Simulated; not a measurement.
# InSe: a trial structure relaxed, part 2 of 2

Aim: relax InSe from this start, structure reported for this formula (C2/m, No. 12), and see where it ends.

DFT r2SCAN, scalar-relativistic, plane waves, PAW. Earlier steps stand in the parts before.

## 4. Full relaxation

input.yaml

```yaml
crystal:
  lattice:
    - [5.8342256254, -2.0682582277, 0.0]
    - [5.8342256254, 2.0682582277, 0.0]
    - [-1.6612973729, 0.0, 4.6484059966]
  atoms:
    - { symbol: In, position: [0.8875208158, 0.8875208158, 0.0447438304] }
    - { symbol: In, position: [0.1124791842, 0.1124791842, 0.9552561696] }
    - { symbol: Se, position: [0.6605492227, 0.6605492227, 0.6630668076] }
    - { symbol: Se, position: [0.3394507773, 0.3394507773, 0.3369331924] }
basis:
  ecutwfc: 500
kpoints:
  mp_grid: { grid: [8, 8, 6] }
hamiltonian:
  xc: r2scan
scf:
  occupations: { method: gaussian, width: 0.02 }
output:
  forces: true
  stress: true
  eigenvalues: true
relax:
  adjacent_minimum: "off"
  f_tol: 0.01
  max_steps: 80
  cell: { stress_tol: 0.05 }
```

Command:

```
> dft run input.yaml --threads 1 --pin off --max-ram 3072MiB --backend cpu --events-out ev --progress --plain --runs-dir out
```

Log:

```text
Warning: RAYON_NUM_THREADS=1 ignored (pool sized by the plan → 1); use --threads N
[... 10 set-up lines as earlier in the session ...]
Crystal: 4 atoms, lattice volume = 112.182 Å³
Basis set: ecut = 500 eV, 2835 PW (Γ), exchange–correlation on 192×192×160 points (64 copies of the dense FFT grid, shifted against one another)
Bands: 35, of which v1, the nominal top of the filled ones, is band 29 counted from 1 (28 counted from 0)
[... 1 set-up line as earlier in the session ...]
Space group: C2/m (ITA 12), of the structure as read, at distance tolerance 4.8e-5 Å
k-points: 114 of 384
[... 10 set-up lines as earlier in the session ...]
SCF iter   1: F=—  HF=-22182.479149 eV  |F-HF|=—  |Δ(HF+E_count)|=         —  Δρ=6.91e-3  dr2=4.45e-2  dr2_τ=1.37e-2  ethr=1.77e-3  ⟨swp⟩=7.2  Hψ=17446  notcnv=0
preconditioner: auto → Resta (q_TF=auto, 2.444 Å⁻¹)  ε∞=3.2  [insulator: Δε(μ)=1.435 eV  Ē_g=14.714 eV  σ=0.020 eV  W_gap=1.00  n_scr=32 (ndim 8)  ℏωp=21.6 eV  f_vac=0.038  D(μ)=0.00/eV (n_scr^D=0)  ε∞_Penn≈3.2]
SCF iter   2: F=—  HF=-22182.490673 eV  |F-HF|=—  |Δ(HF+E_count)|=   1.15e-2  Δρ=2.90e-3  dr2=8.37e-3  dr2_τ=3.42e-4  ethr=7.66e-5  ⟨swp⟩=2.2  Hψ=7607  notcnv=0  defer=190
SCF iter   3: F=—  HF=-22182.491004 eV  |F-HF|=—  |Δ(HF+E_count)|=   3.31e-4  Δρ=8.25e-4  dr2=7.15e-4  dr2_τ=1.56e-5  ethr=1.44e-5  ⟨swp⟩=3.0  Hψ=6460  notcnv=0  defer=190
SCF iter   4: F=—  HF=-22182.491150 eV  |F-HF|=—  |Δ(HF+E_count)|=   1.46e-4  Δρ=2.20e-4  dr2=4.77e-5  dr2_τ=1.77e-6  ethr=1.23e-6  ⟨swp⟩=3.0  Hψ=7111  notcnv=0  defer=190
SCF iter   5: F=—  HF=-22182.491164 eV  |F-HF|=—  |Δ(HF+E_count)|=   1.40e-5  Δρ=6.42e-5  dr2=5.25e-6  dr2_τ=1.83e-7  ethr=8.22e-8  ⟨swp⟩=2.0  Hψ=7068  notcnv=0  defer=190
SCF iter   6: F=—  HF=-22182.491167 eV  |F-HF|=—  |Δ(HF+E_count)|=   2.20e-6  Δρ=1.55e-5  dr2=3.50e-7  dr2_τ=8.61e-9  ethr=9.06e-9  ⟨swp⟩=2.0  Hψ=5830  notcnv=0  defer=190
SCF iter   7: F=-22182.491167 eV  HF=-22182.491167 eV  |F-HF|=5.19e-9  |Δ(HF+E_count)|=   2.91e-7  Δρ=3.85e-6  dr2=1.80e-8  dr2_τ=1.22e-9  ethr=1.72e-10  ⟨swp⟩=9.8  Hψ=17683  notcnv=0
SCF 1 converged in 7 iterations: F = -22182.491167 eV  dr2 = 1.80e-8
relax step   1: F+E_penalty+E_count = -22182.49116693 eV  Δ(F+E_penalty+E_count) = +0.000e0 eV  max|allowed force component| = 1.193e-2 eV/Å  Δτ_max = 0.0000 Å  P = +0.015 GPa  Ω = 112.182 Å³  (7 SCF iters, dr2 threshold 1.00e-7 eV, accepted)
Crystal: 4 atoms, lattice volume = 112.649 Å³
Basis set: ecut = 500 eV, 2861 PW (Γ), exchange–correlation on 192×192×160 points (64 copies of the dense FFT grid, shifted against one another)
[... 2 set-up lines as earlier in the session ...]
iter 1 solved again at ethr=2.92e-6 eV; its pass at ethr=3.10e-3 eV (dr2=1.69e-3 eV) is discarded
SCF iter   1: F=—  HF=-22182.485332 eV  |F-HF|=—  |Δ(HF+E_count)|=         —  Δρ=1.37e-3  dr2=1.70e-3  dr2_τ=6.69e-3  ethr=2.92e-6  ⟨swp⟩=2.6  Hψ=21177  notcnv=0
preconditioner: auto → Resta (q_TF=auto, 2.443 Å⁻¹)  ε∞=3.2  [insulator: Δε(μ)=1.546 eV  Ē_g=14.659 eV  σ=0.020 eV  W_gap=1.00  n_scr=32 (ndim 8)  ℏωp=21.6 eV  f_vac=0.042  D(μ)=0.00/eV (n_scr^D=0)  ε∞_Penn≈3.2]
SCF iter   2: F=—  HF=-22182.491642 eV  |F-HF|=—  |Δ(HF+E_count)|=   6.31e-3  Δρ=5.77e-4  dr2=2.16e-4  dr2_τ=1.55e-5  ethr=2.92e-6  ⟨swp⟩=2.9  Hψ=7095  notcnv=0
SCF iter   3: F=—  HF=-22182.491674 eV  |F-HF|=—  |Δ(HF+E_count)|=   3.18e-5  Δρ=2.76e-4  dr2=5.74e-5  dr2_τ=1.60e-6  ethr=3.73e-7  ⟨swp⟩=2.2  Hψ=5039  notcnv=0
SCF iter   4: F=—  HF=-22182.491696 eV  |F-HF|=—  |Δ(HF+E_count)|=   2.23e-5  Δρ=1.09e-4  dr2=1.31e-5  dr2_τ=3.21e-7  ethr=9.89e-8  ⟨swp⟩=2.1  Hψ=7051  notcnv=0
SCF iter   5: F=—  HF=-22182.491696 eV  |F-HF|=—  |Δ(HF+E_count)|=   8.37e-8  Δρ=3.07e-5  dr2=1.66e-6  dr2_τ=2.58e-8  ethr=2.26e-8  ⟨swp⟩=2.0  Hψ=7296  notcnv=0
SCF iter   6: F=—  HF=-22182.491696 eV  |F-HF|=—  |Δ(HF+E_count)|=   1.78e-7  Δρ=8.73e-6  dr2=1.63e-7  dr2_τ=1.37e-9  ethr=2.87e-9  ⟨swp⟩=2.7  Hψ=6018  notcnv=0
SCF iter   7: F=-22182.491696 eV  HF=-22182.491696 eV  |F-HF|=1.87e-9  |Δ(HF+E_count)|=   9.69e-9  Δρ=1.64e-6  dr2=5.23e-9  dr2_τ=4.08e-10  ethr=2.00e-10  ⟨swp⟩=4.2  Hψ=13091  notcnv=0
SCF 2 converged in 7 iterations: F = -22182.491696 eV  dr2 = 5.23e-9
relax step   2: F+E_penalty+E_count = -22182.49169641 eV  Δ(F+E_penalty+E_count) = -5.295e-4 eV  max|allowed force component| = 4.366e-2 eV/Å  Δτ_max = 0.0135 Å  P = +0.023 GPa  Ω = 112.649 Å³  energy of the carried Pulay correction = -3.315e-5 eV  (7 SCF iters, dr2 threshold 1.16e-7 eV, accepted)
Crystal: 4 atoms, lattice volume = 112.702 Å³
Basis set: ecut = 500 eV, 2855 PW (Γ), exchange–correlation on 192×192×160 points (64 copies of the dense FFT grid, shifted against one another)
iter 1 solved again at ethr=6.54e-7 eV; its pass at ethr=3.10e-3 eV (dr2=3.79e-4 eV) is discarded
SCF iter   1: F=—  HF=-22182.490531 eV  |F-HF|=—  |Δ(HF+E_count)|=         —  Δρ=5.91e-4  dr2=3.57e-4  dr2_τ=1.75e-3  ethr=6.54e-7  ⟨swp⟩=2.6  Hψ=20252  notcnv=0
preconditioner: auto → Resta (q_TF=auto, 2.442 Å⁻¹)  ε∞=3.2  [insulator: Δε(μ)=1.501 eV  Ē_g=14.661 eV  σ=0.020 eV  W_gap=1.00  n_scr=32 (ndim 8)  ℏωp=21.6 eV  f_vac=0.043  D(μ)=0.00/eV (n_scr^D=0)  ε∞_Penn≈3.2]
SCF iter   2: F=—  HF=-22182.492496 eV  |F-HF|=—  |Δ(HF+E_count)|=   1.96e-3  Δρ=2.45e-4  dr2=4.65e-5  dr2_τ=3.78e-6  ethr=6.16e-7  ⟨swp⟩=2.1  Hψ=6849  notcnv=0
SCF iter   3: F=—  HF=-22182.492507 eV  |F-HF|=—  |Δ(HF+E_count)|=   1.16e-5  Δρ=1.30e-4  dr2=1.47e-5  dr2_τ=3.18e-7  ethr=8.01e-8  ⟨swp⟩=2.0  Hψ=4498  notcnv=0
SCF iter   4: F=—  HF=-22182.492517 eV  |F-HF|=—  |Δ(HF+E_count)|=   9.22e-6  Δρ=2.54e-5  dr2=9.53e-7  dr2_τ=4.48e-8  ethr=2.53e-8  ⟨swp⟩=2.0  Hψ=5016  notcnv=0
SCF iter   5: F=-22182.492517 eV  HF=-22182.492517 eV  |F-HF|=4.40e-10  |Δ(HF+E_count)|=   3.23e-7  Δρ=8.26e-6  dr2=1.04e-7  dr2_τ=4.58e-9  ethr=2.05e-10  ⟨swp⟩=3.0  Hψ=17774  notcnv=0
the search or the solves at the SCF's close seem to have found levels that the self-consistency loop had missed (the run counts 1). By its estimate they hold under 1e-12 electrons; where the run keeps them, the occupations were computed again with them
SCF 3 converged in 5 iterations: F = -22182.492517 eV  dr2 = 1.04e-7
relax step   3: F+E_penalty+E_count = -22182.49251699 eV  Δ(F+E_penalty+E_count) = -8.206e-4 eV  max|allowed force component| = 1.341e-2 eV/Å  Δτ_max = 0.0054 Å  P = +0.014 GPa  Ω = 112.702 Å³  energy of the carried Pulay correction = -3.685e-5 eV  (5 SCF iters, dr2 threshold 1.19e-7 eV, accepted)
Crystal: 4 atoms, lattice volume = 113.387 Å³
Basis set: ecut = 500 eV, 2871 PW (Γ), exchange–correlation on 192×192×160 points (64 copies of the dense FFT grid, shifted against one another)
iter 1 solved again at ethr=1.56e-6 eV; its pass at ethr=3.10e-3 eV (dr2=9.02e-4 eV) is discarded
SCF iter   1: F=—  HF=-22182.486474 eV  |F-HF|=—  |Δ(HF+E_count)|=         —  Δρ=9.83e-4  dr2=9.21e-4  dr2_τ=4.78e-3  ethr=1.56e-6  ⟨swp⟩=3.0  Hψ=21590  notcnv=0
preconditioner: auto → Resta (q_TF=auto, 2.440 Å⁻¹)  ε∞=3.2  [insulator: Δε(μ)=1.512 eV  Ē_g=14.651 eV  σ=0.020 eV  W_gap=1.00  n_scr=32 (ndim 8)  ℏωp=21.5 eV  f_vac=0.047  D(μ)=0.00/eV (n_scr^D=0)  ε∞_Penn≈3.2]
SCF iter   2: F=—  HF=-22182.493119 eV  |F-HF|=—  |Δ(HF+E_count)|=   6.65e-3  Δρ=4.75e-4  dr2=1.66e-4  dr2_τ=9.59e-6  ethr=1.56e-6  ⟨swp⟩=3.0  Hψ=7370  notcnv=0
SCF iter   3: F=—  HF=-22182.493159 eV  |F-HF|=—  |Δ(HF+E_count)|=   3.94e-5  Δρ=2.64e-4  dr2=5.42e-5  dr2_τ=1.42e-6  ethr=2.86e-7  ⟨swp⟩=2.0  Hψ=4772  notcnv=0
SCF iter   4: F=—  HF=-22182.493189 eV  |F-HF|=—  |Δ(HF+E_count)|=   3.05e-5  Δρ=3.93e-5  dr2=2.41e-6  dr2_τ=1.40e-7  ethr=9.35e-8  ⟨swp⟩=3.0  Hψ=7296  notcnv=0
SCF iter   5: F=—  HF=-22182.493185 eV  |F-HF|=—  |Δ(HF+E_count)|=   4.45e-6  Δρ=1.87e-5  dr2=4.68e-7  dr2_τ=1.39e-8  ethr=4.16e-9  ⟨swp⟩=2.0  Hψ=7296  notcnv=0
SCF iter   6: F=-22182.493185 eV  HF=-22182.493185 eV  |F-HF|=2.04e-8  |Δ(HF+E_count)|=   3.08e-7  Δρ=4.15e-6  dr2=2.45e-8  dr2_τ=1.42e-9  ethr=4.86e-11  ⟨swp⟩=3.2  Hψ=17238  notcnv=0
SCF 4 converged in 6 iterations: F = -22182.493185 eV  dr2 = 2.45e-8
relax step   4: F+E_penalty+E_count = -22182.49318519 eV  Δ(F+E_penalty+E_count) = -6.682e-4 eV  max|allowed force component| = 1.322e-2 eV/Å  Δτ_max = 0.0088 Å  P = -0.010 GPa  Ω = 113.387 Å³  energy of the carried Pulay correction = -8.518e-5 eV  (6 SCF iters, dr2 threshold 2.82e-8 eV, accepted)
Crystal: 4 atoms, lattice volume = 113.884 Å³
Basis set: ecut = 500 eV, 2887 PW (Γ), exchange–correlation on 192×192×160 points (64 copies of the dense FFT grid, shifted against one another)
iter 1 solved again at ethr=8.42e-7 eV; its pass at ethr=3.10e-3 eV (dr2=4.88e-4 eV) is discarded
SCF iter   1: F=—  HF=-22182.489255 eV  |F-HF|=—  |Δ(HF+E_count)|=         —  Δρ=7.36e-4  dr2=5.11e-4  dr2_τ=2.71e-3  ethr=8.42e-7  ⟨swp⟩=3.0  Hψ=22634  notcnv=0
preconditioner: auto → Resta (q_TF=auto, 2.438 Å⁻¹)  ε∞=3.1  [insulator: Δε(μ)=1.527 eV  Ē_g=14.649 eV  σ=0.020 eV  W_gap=1.00  n_scr=32 (ndim 8)  ℏωp=21.4 eV  f_vac=0.051  D(μ)=0.00/eV (n_scr^D=0)  ε∞_Penn≈3.1]
SCF iter   2: F=—  HF=-22182.493367 eV  |F-HF|=—  |Δ(HF+E_count)|=   4.11e-3  Δρ=3.64e-4  dr2=9.49e-5  dr2_τ=5.42e-6  ethr=8.42e-7  ⟨swp⟩=2.7  Hψ=7109  notcnv=0
SCF iter   3: F=—  HF=-22182.493396 eV  |F-HF|=—  |Δ(HF+E_count)|=   2.97e-5  Δρ=1.99e-4  dr2=3.06e-5  dr2_τ=8.55e-7  ethr=1.64e-7  ⟨swp⟩=2.0  Hψ=4812  notcnv=0
SCF iter   4: F=—  HF=-22182.493416 eV  |F-HF|=—  |Δ(HF+E_count)|=   1.94e-5  Δρ=2.97e-5  dr2=1.36e-6  dr2_τ=7.98e-8  ethr=5.28e-8  ⟨swp⟩=3.0  Hψ=7296  notcnv=0
SCF iter   5: F=—  HF=-22182.493413 eV  |F-HF|=—  |Δ(HF+E_count)|=   2.68e-6  Δρ=1.40e-5  dr2=2.57e-7  dr2_τ=7.92e-9  ethr=2.34e-9  ⟨swp⟩=2.0  Hψ=7296  notcnv=0
SCF iter   6: F=-22182.493413 eV  HF=-22182.493413 eV  |F-HF|=1.29e-8  |Δ(HF+E_count)|=   1.91e-7  Δρ=3.14e-6  dr2=1.30e-8  dr2_τ=8.75e-10  ethr=3.79e-11  ⟨swp⟩=3.3  Hψ=17238  notcnv=0
SCF 5 converged in 6 iterations: F = -22182.493413 eV  dr2 = 1.30e-8
relax step   5: F+E_penalty+E_count = -22182.49341323 eV  Δ(F+E_penalty+E_count) = -2.280e-4 eV  max|allowed force component| = 1.029e-2 eV/Å  Δτ_max = 0.0065 Å  P = -0.001 GPa  Ω = 113.884 Å³  energy of the carried Pulay correction = -1.200e-4 eV  (6 SCF iters, dr2 threshold 2.20e-8 eV, accepted)
Crystal: 4 atoms, lattice volume = 113.935 Å³
iter 1 solved again at ethr=5.72e-7 eV; its pass at ethr=3.10e-3 eV (dr2=3.32e-4 eV) is discarded
SCF iter   1: F=—  HF=-22182.492318 eV  |F-HF|=—  |Δ(HF+E_count)|=         —  Δρ=5.04e-4  dr2=3.45e-4  dr2_τ=1.33e-3  ethr=5.72e-7  ⟨swp⟩=2.0  Hψ=18352  notcnv=0
preconditioner: auto → Resta (q_TF=auto, 2.438 Å⁻¹)  ε∞=3.1  [insulator: Δε(μ)=1.526 eV  Ē_g=14.651 eV  σ=0.020 eV  W_gap=1.00  n_scr=32 (ndim 8)  ℏωp=21.4 eV  f_vac=0.051  D(μ)=0.00/eV (n_scr^D=0)  ε∞_Penn≈3.1]
SCF iter   2: F=—  HF=-22182.493453 eV  |F-HF|=—  |Δ(HF+E_count)|=   1.13e-3  Δρ=1.64e-4  dr2=1.98e-5  dr2_τ=3.94e-6  ethr=5.72e-7  ⟨swp⟩=2.1  Hψ=6845  notcnv=0
SCF iter   3: F=—  HF=-22182.493460 eV  |F-HF|=—  |Δ(HF+E_count)|=   6.65e-6  Δρ=9.70e-5  dr2=7.69e-6  dr2_τ=1.66e-7  ethr=3.42e-8  ⟨swp⟩=1.0  Hψ=3990  notcnv=0
SCF iter   4: F=—  HF=-22182.493460 eV  |F-HF|=—  |Δ(HF+E_count)|=   1.81e-7  Δρ=1.30e-5  dr2=3.01e-7  dr2_τ=1.26e-8  ethr=1.33e-8  ⟨swp⟩=2.0  Hψ=4788  notcnv=0
SCF iter   5: F=—  HF=-22182.493460 eV  |F-HF|=—  |Δ(HF+E_count)|=   6.31e-8  Δρ=3.17e-6  dr2=1.81e-8  dr2_τ=4.82e-10  ethr=5.19e-10  ⟨swp⟩=2.0  Hψ=6155  notcnv=0
SCF iter   6: F=-22182.493460 eV  HF=-22182.493460 eV  |F-HF|=1.37e-9  |Δ(HF+E_count)|=   9.05e-9  Δρ=1.06e-6  dr2=1.71e-9  dr2_τ=1.04e-10  ethr=2.16e-11  ⟨swp⟩=4.6  Hψ=14472  notcnv=0
SCF 6 converged in 6 iterations: F = -22182.493460 eV  dr2 = 1.71e-9
relax step   6: F+E_penalty+E_count = -22182.49346003 eV  Δ(F+E_penalty+E_count) = -4.680e-5 eV  max|allowed force component| = 2.473e-3 eV/Å  Δτ_max = 0.0050 Å  P = +0.009 GPa  Ω = 113.935 Å³  energy of the carried Pulay correction = -1.235e-4 eV  (6 SCF iters, dr2 threshold 1.25e-8 eV, accepted)
Basis set: ecut = 500 eV, 2887 PW (Γ), exchange–correlation on 180×180×160 points (64 copies of the dense FFT grid, shifted against one another)
[... 1 set-up line as earlier in the session ...]
iter 1 solved again at ethr=1.92e-7 eV; its pass at ethr=3.10e-3 eV (dr2=1.11e-4 eV) is discarded
SCF iter   1: F=—  HF=-22182.493440 eV  |F-HF|=—  |Δ(HF+E_count)|=         —  Δρ=1.09e-4  dr2=3.26e-7  dr2_τ=5.59e-7  ethr=1.92e-7  ⟨swp⟩=3.4  Hψ=26806  notcnv=0
preconditioner: auto → Resta (q_TF=auto, 2.438 Å⁻¹)  ε∞=3.1  [insulator: Δε(μ)=1.532 eV  Ē_g=14.651 eV  σ=0.020 eV  W_gap=1.00  n_scr=32 (ndim 8)  ℏωp=21.4 eV  f_vac=0.051  D(μ)=0.00/eV (n_scr^D=0)  ε∞_Penn≈3.1]
SCF iter   2: F=—  HF=-22182.493606 eV  |F-HF|=—  |Δ(HF+E_count)|=   1.67e-4  Δρ=5.49e-5  dr2=8.10e-8  dr2_τ=1.24e-6  ethr=5.62e-10  ⟨swp⟩=2.0  Hψ=6382  notcnv=0
SCF iter   3: F=—  HF=-22182.493641 eV  |F-HF|=—  |Δ(HF+E_count)|=   3.44e-5  Δρ=2.45e-6  dr2=1.25e-9  dr2_τ=1.91e-9  ethr=1.40e-10  ⟨swp⟩=2.0  Hψ=6156  notcnv=0
SCF iter   4: F=—  HF=-22182.493641 eV  |F-HF|=—  |Δ(HF+E_count)|=   6.36e-8  Δρ=4.65e-7  dr2=2.31e-10  dr2_τ=1.01e-11  ethr=2.15e-12  ⟨swp⟩=2.0  Hψ=6183  notcnv=0
SCF iter   5: F=-22182.493641 eV  HF=-22182.493641 eV  |F-HF|=1.82e-11  |Δ(HF+E_count)|=  1.75e-10  Δρ=1.05e-7  dr2=1.78e-11  dr2_τ=1.77e-12  ethr=1.00e-12  ⟨swp⟩=3.0  Hψ=16068  notcnv=0
SCF 7 converged in 5 iterations: F = -22182.493641 eV  dr2 = 1.78e-11
relax step   7: F+E_penalty+E_count = -22182.49364060 eV  Δ(F+E_penalty+E_count) = -1.806e-4 eV  max|allowed force component| = 2.460e-3 eV/Å  Δτ_max = 0.0000 Å  P = +0.011 GPa  Ω = 113.935 Å³  stress off target by 2.04e-2 GPa  SCF on the basis re-selected at this cell (its energy is not comparable with the rows above)  (5 SCF iters)
basis re-selected at this cell: Δ(F+E_penalty+E_count) = -1.806e-4 eV, ΔP = +0.002 GPa vs the last step (what re-selecting the basis moved, of the pressure what is left beyond the Pulay correction that the steps carried, after the strain that the cell walked since its last selection, with what the two solves' SCF thresholds leave and, on support functions, any second-order correction that the steps lacked; it is no measure of the basis error at this ecutwfc). The dense FFT grid was sized anew with the basis: this SCF ran on 45×45×40 points, the steps before it on 48×48×40, so part of this shift can come from that change (see relax.cell in the input reference). This SCF's stress stands 2.04e-2 GPa from its target on what of the cell is left free (relax.cell.stress_tol is 5.00e-2 GPa) and its largest allowed force component is 2.46e-3 eV/Å (relax.f_tol is 1.00e-2 eV/Å): within both
SCF converged after 5 iterations
Free energy (F): -22182.493641 eV
Harris-Foulkes:  -22182.493641 eV  (|F-HF|=1.82e-11)
Internal energy: -22182.493641 eV  (E = F + TS)
E sigma→0 (E₀):  -22182.493641 eV
Fermi energy:    7.723909 eV
--- Per-component energies (eV) ---
  E_band       = -932.755265
  E_kinetic    = 722.227499
  E_local      = -7766.548591  (includes V_loc(G=0)·N_el)
  E_nonlocal   = -454.853046
  E_hartree    = 3588.742768
  E_xc         = -597.814469
  E_vxc        = -423.649700  (∫ρ·V_xc dr)
  E_paw        = -12219.334984  (= ΣΔE_a)
  E_vpaw       = -212.404321  (= ΣTr[D̂ρ^β])
  E_aug_tail   = -0.000398  (compensation charges beyond the density's cutoff)
  E_vtau       = 24.987937  (kinetic-family band-sum trace: ∫τ·v_τ [+ j·A + Jᵃ·Aᵃ] dr)
  E_ewald      = -5453.313969
  E_core_change = -1.598449  (= ΣΔE_core)
  E_smearing   = -0.000000  (= −TS)
  E_closure    = -0.000000  (closes the sum)
  Σ components = -22182.493641   (vs F -22182.493641, Δ=0.00e0)
--- Forces (eV/Å), atoms counted from 1 ---
  atom   1  In    -0.00214185     0.00000000    -0.00245976
  atom   2  In     0.00214185    -0.00000000     0.00245976
  atom   3  Se    -0.00110869     0.00000000    -0.00064128
  atom   4  Se     0.00110869    -0.00000000     0.00064128
  max |Σ_I F_I| component: 2.17e-19 eV/Å
--- Stress (GPa, compression-positive) ---
       -0.001717      -0.000000       0.000179
       -0.000000       0.013432       0.000000
        0.000178       0.000000       0.020349
  P = ⅓ Tr σ = 0.0107 GPa (0.107 kbar)
--- Band table (eV; the first three rows and the last of 114) ---
  k-point 0: bands = ["-40.7609", "-40.7606", "-40.7605", "-40.7602", "-40.7355", "-40.7355", "-40.7351", "-40.7350", "-40.7234", "-40.7234", "-8.0561", "-7.9326", "-7.7423", "-7.7088", "-7.6670", "-7.6664", "-7.6145", "-7.5601", "-7.5315", "-7.3714", "-6.6456", "-4.9003", "2.2693", "3.1193", "3.3238", "4.7170", "4.9446", "5.6039", "5.8177", "10.0518", "10.3114", "11.1041", "12.2133", "12.9031", "13.0197"]
  k-point 1: bands = ["-40.7609", "-40.7606", "-40.7605", "-40.7602", "-40.7355", "-40.7354", "-40.7351", "-40.7351", "-40.7235", "-40.7234", "-8.0609", "-7.9318", "-7.7429", "-7.7076", "-7.6681", "-7.6668", "-7.6139", "-7.5599", "-7.5313", "-7.3737", "-6.5459", "-5.0140", "1.9850", "2.8762", "3.5356", "4.9910", "5.0640", "5.8380", "6.0369", "9.5354", "9.7192", "11.5231", "11.8640", "12.8971", "13.8196"]
  k-point 2: bands = ["-40.7609", "-40.7606", "-40.7605", "-40.7602", "-40.7354", "-40.7354", "-40.7351", "-40.7351", "-40.7235", "-40.7234", "-8.0695", "-7.9303", "-7.7440", "-7.7049", "-7.6714", "-7.6662", "-7.6127", "-7.5595", "-7.5310", "-7.3783", "-6.2858", "-5.3029", "1.5631", "2.4802", "4.1612", "5.0995", "5.6510", "5.8604", "6.4562", "8.8812", "9.1511", "11.4267", "11.5846", "13.5570", "14.0658"]
  k-point 113: bands = ["-40.7610", "-40.7606", "-40.7605", "-40.7601", "-40.7354", "-40.7353", "-40.7352", "-40.7352", "-40.7235", "-40.7234", "-8.0261", "-7.8971", "-7.8052", "-7.7716", "-7.6985", "-7.6743", "-7.6255", "-7.5666", "-7.4536", "-7.3706", "-6.2406", "-5.2009", "0.8161", "2.0826", "4.7122", "5.2644", "5.6319", "6.2248", "6.5088", "9.5202", "10.4748", "10.8371", "12.1206", "13.1383", "13.1939"]
--- Relaxed structure (6 steps of the walk, 6 accepted, 1 SCFs on fresh bases) ---
  F+E_penalty+E_count = -22182.49364060 eV   max|allowed force component| = 2.460e-3 eV/Å   (the final SCF, on the basis selected at the relaxed cell)
  cell:  # Å, volume = 113.9345 Å³
    - [5.815491782383654, -2.0508161863269545, -0.0329625002874818]
    - [5.815491782383654, 2.0508161863269545, -0.0329625002874818]
    - [-1.6822257030078214, 0.0, 4.786060755184612]
  atoms:
    - { symbol: In, position: [0.8882125786575968, 0.8882125786575968, 0.04796577862199575] }
    - { symbol: In, position: [0.11178742134240297, 0.11178742134240297, 0.9520342213780043] }
    - { symbol: Se, position: [0.6617313904644233, 0.6617313904644233, 0.6683619416542524] }
    - { symbol: Se, position: [0.33826860953557686, 0.33826860953557686, 0.33163805834574733] }
```

Run time: 2.5 min. Hardware: 1 thread of Intel Xeon 6975P-C (Granite Rapids), shared host; peak memory 1.1 GiB.

Step by step:

| step | E - E(step 1) (eV/cell) | largest force component (eV/Å) | pressure (GPa) | volume (Å³) |
| --- | --- | --- | --- | --- |
| 1 | 0.0000 | 0.0119 | 0.01 | 112.18 |
| 2 | -0.0005 | 0.0437 | 0.02 | 112.65 |
| 3 | -0.0013 | 0.0134 | 0.01 | 112.70 |
| 4 | -0.0020 | 0.0132 | -0.01 | 113.39 |
| 5 | -0.0022 | 0.0103 | 0.00 | 113.88 |
| 6 | -0.0023 | 0.0025 | 0.01 | 113.93 |
| 7 | -0.0025 | 0.0025 | 0.01 | 113.93 |

Step 1 is the start. Step 7 repeats the geometry before it on a plane-wave basis chosen anew for that cell, so its energy need not be comparable with the rows above.

Lengths and angles in the start's conventional setting:

|  | before | after | change |
| --- | --- | --- | --- |
| a (Å) | 11.668 | 11.631 | -0.3 % |
| b (Å) | 4.137 | 4.102 | -0.8 % |
| c (Å) | 4.936 | 5.073 | +2.8 % |
| β (°) | 109.67 | 109.69 | 0.0 % |
| volume (Å³/atom) | 28.05 | 28.48 | +1.6 % |
| shortest distance (Å) | 2.684 | 2.679 | -0.2 % |
| space group (0.01 Å) | C2/m | C2/m | same |

The run keeps the 4 symmetry operations of the start, so it could not have lowered the symmetry.

## 5. Results

What follows sums up all 2 parts. Changes of volume or cell count from the first structure of part 1.

Formation energies count from the elements, computed with the same settings in runs not shown here.

| quantity | value |
| --- | --- |
| cell (conventional) | a = 11.631 Å, b = 4.102 Å, c = 5.073 Å, α = 90.00°, β = 109.69°, γ = 90.00° |
| space group | C2/m (No. 12) |
| volume | 28.48 Å³/atom |
| gap on the mesh | 1.53 eV |
| formation energy from the elements | -0.651 eV/atom |

The space group stayed C2/m, and from the first guess the volume went from 26.07 to 28.48 Å³/atom. With -0.65 eV/atom it lies under the elements, which doesn't yet make it stable against other compounds of them.

The gaps are Kohn-Sham values of a semilocal functional, not quasiparticle or optical gaps. Such gaps usually fall short of the measured ones.
